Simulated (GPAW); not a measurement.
## Cr3PtN in GPAW: convergence with k mesh

Input of the first run (k mesh 2 × 2 × 2); the others differ in this setting and in those tied to it:

Contents of run.py:

```python
from ase.dft.bandgap import bandgap
from ase.io import read, write
from ase.units import GPa
from gpaw import GPAW, PW, setup_paths

setup_paths.insert(0, '.')

atoms = read('Cr3PtN.xyz')
atoms.set_initial_magnetic_moments([0.0, 3.0, 3.0, 3.0, 0.0])

calc = GPAW(mode=PW(800),
            xc='PBEsol',
            kpts={'size': (2, 2, 2), 'gamma': True},
            occupations={'name': 'fermi-dirac', 'width': 0.05},
            nbands=40,
            convergence={'density': 1e-05, 'energy': 1e-05},
            maxiter=100,
            txt='gpaw.txt')
atoms.calc = calc
energy = atoms.get_potential_energy()
forces = atoms.get_forces()
stress = atoms.get_stress()
calc.write('gs.gpw')
write('result.traj', atoms)
print(f'Energy: {energy:.6f} eV')
print('Forces (eV/A):')
print(forces.round(4))
print('Stress (GPa):', (stress / GPa).round(3))
print('Moments:', calc.get_magnetic_moments().round(3))
print('Fermi level:', round(calc.get_fermi_level(), 4), 'eV')
print(f'Gap: {bandgap(calc)[0]:.4f} eV, direct: {bandgap(calc, direct=True)[0]:.4f} eV')
```

Cr3PtN.xyz

```xyz
5
Lattice="3.9133829233 0.0000000000 0.0000000000 0.0000000000 3.9133829233 0.0000000000 0.0000000000 0.0000000000 3.9133829233" Properties=species:S:1:pos:R:3 pbc="T T T"
Pt     0.0000000000      0.0000000000      0.0000000000
Cr     1.9566914616      1.9566914616      0.0000000000
Cr     0.0000000000      1.9566914616      1.9566914616
Cr     1.9566914616      0.0000000000      1.9566914616
N      1.9566914616      1.9566914616      1.9566914616
```

Potentials or basis: PAW data sets generated in the run's folder for this functional, pw.

Run with:

```console
$ gpaw-setup -f PBEsol Cr N Pt
$ OMP_NUM_THREADS=1 python run.py
```

The cell comes from a database or a generator and needn't be the stable form of this composition.

Hardware: 1 thread of Arm Neoverse V2, on a shared host.

Q: The values tried are 2 × 2 × 2, 3 × 3 × 3, 4 × 4 × 4, 5 × 5 × 5, 6 × 6 × 6, 8 × 8 × 8, 9 × 9 × 9, loosest first. From which on does the pressure stay within 0.1 GPa of the tightest run that finished?

A: From 8 × 8 × 8 on.

```tsv
k mesh	energy less the tightest run, at zero smearing (meV/atom)	pressure (GPa)	largest site moment (μB)	SCF cycles	CPU time (s)	peak memory (GiB)
2 × 2 × 2	37.59	-16.16	1.38	20	41	0.22
3 × 3 × 3	-1.95	-21.70	0.16	47	90	0.22
4 × 4 × 4	2.59	-21.45	0.33	22	92	0.24
5 × 5 × 5	-2.37	-21.10	0.47	21	88	0.24
6 × 6 × 6	1.47	-19.55	0.80	19	150	0.28
8 × 8 × 8	-0.01	-20.35	0.65	20	260	0.35
9 × 9 × 9	0.00	-20.33	0.65	19	250	0.35
```

Against the tightest run, the energy stays within 1 meV/atom from 8 × 8 × 8 on; the largest site moment stays within 0.02 μB from 8 × 8 × 8 on. Meshes of other sizes hit other points, so gaps and Fermi surfaces needn't settle smoothly. The tightest run that finished is the yardstick and may itself not be fully converged.

Caveat, for the tightest run too: so large a pressure means that the cell lies far from this level's equilibrium, or that cutoff or potentials fall short; only a ferromagnetic start was run, and an antiferromagnetic order may lie lower in energy. Spin-orbit coupling is left out, which matters for the levels of Pt.
